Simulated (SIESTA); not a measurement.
## MoPd under changes of volume

One of the cells (15.743 Å³/atom); the others are scaled copies at fixed shape and fractional positions:

```xyz
2
Lattice="2.8124 0.0000 0.0000 -1.4062 2.4356 0.0000 0.0000 0.0000 4.5966" Properties=species:S:1:pos:R:3 pbc="T T T"
Pd    0.0000    1.6237    0.0000
Mo    1.4062    0.8119    2.2983
```

The cell comes from a database or a generator and needn't be the stable form of this composition.

* Program: SIESTA 5.4.2
* Functional: PBEsol
* Potentials or basis: PseudoDojo 0.4 standard (PBEsol files)
* Basis: DZP (energy shift 0.003 Ry; two zetas on semicore shells)
* Grid cutoff: 800 Ry
* Energy shift: 0.003 Ry
* k mesh: 11 × 11 × 6
* Occupations: fermi-dirac, width 0.05 eV
* Spin: no spin polarisation

| volume (Å³/atom) | energy over the lowest point (meV/atom) | pressure (GPa) |
| --- | --- | --- |
| 14.508 | 5.84 | 6.2 |
| 14.817 | 0.00 | 0.2 |
| 15.126 | 4.59 | -4.7 |
| 15.743 | 39.81 | -13.2 |
| 16.052 | ? | ? |
| 16.361 | 103.85 | -19.5 |

Problem. What does the run at 16.052 Å³/atom give?

Solution. Energy over the lowest point 68.77 meV/atom; pressure -16.6 GPa.

Worked out: A Birch-Murnaghan fit of order 3 (a polynomial in V^(-2/3)) to the other rows has its minimum at 14.83 Å³/atom with B0 = V·E''(V) = 255 GPa and B' = 4.8 at fixed shape and positions, which overstates the stiffness. It gives 68.67 meV/atom at 16.052 Å³/atom, against the run's 68.77, and -dE/dV = -16.7 GPa, against -16.6.

Energies are extrapolated to zero smearing.

Caveats: the basis of atomic orbitals isn't converged, which shifts pressures, moduli and gaps.

Run times: 6 timed runs behind this (PBEsol single point; inputs of 2 atoms) took 80 s to 1.9 min of wall time each (median 86 s), on one thread of Intel Xeon 6975P-C (Granite Rapids). Launch command of the longest: `siesta < MoPd.fdf > MoPd.out 2>&1`. The hosts were shared with other jobs, which can slow a run.
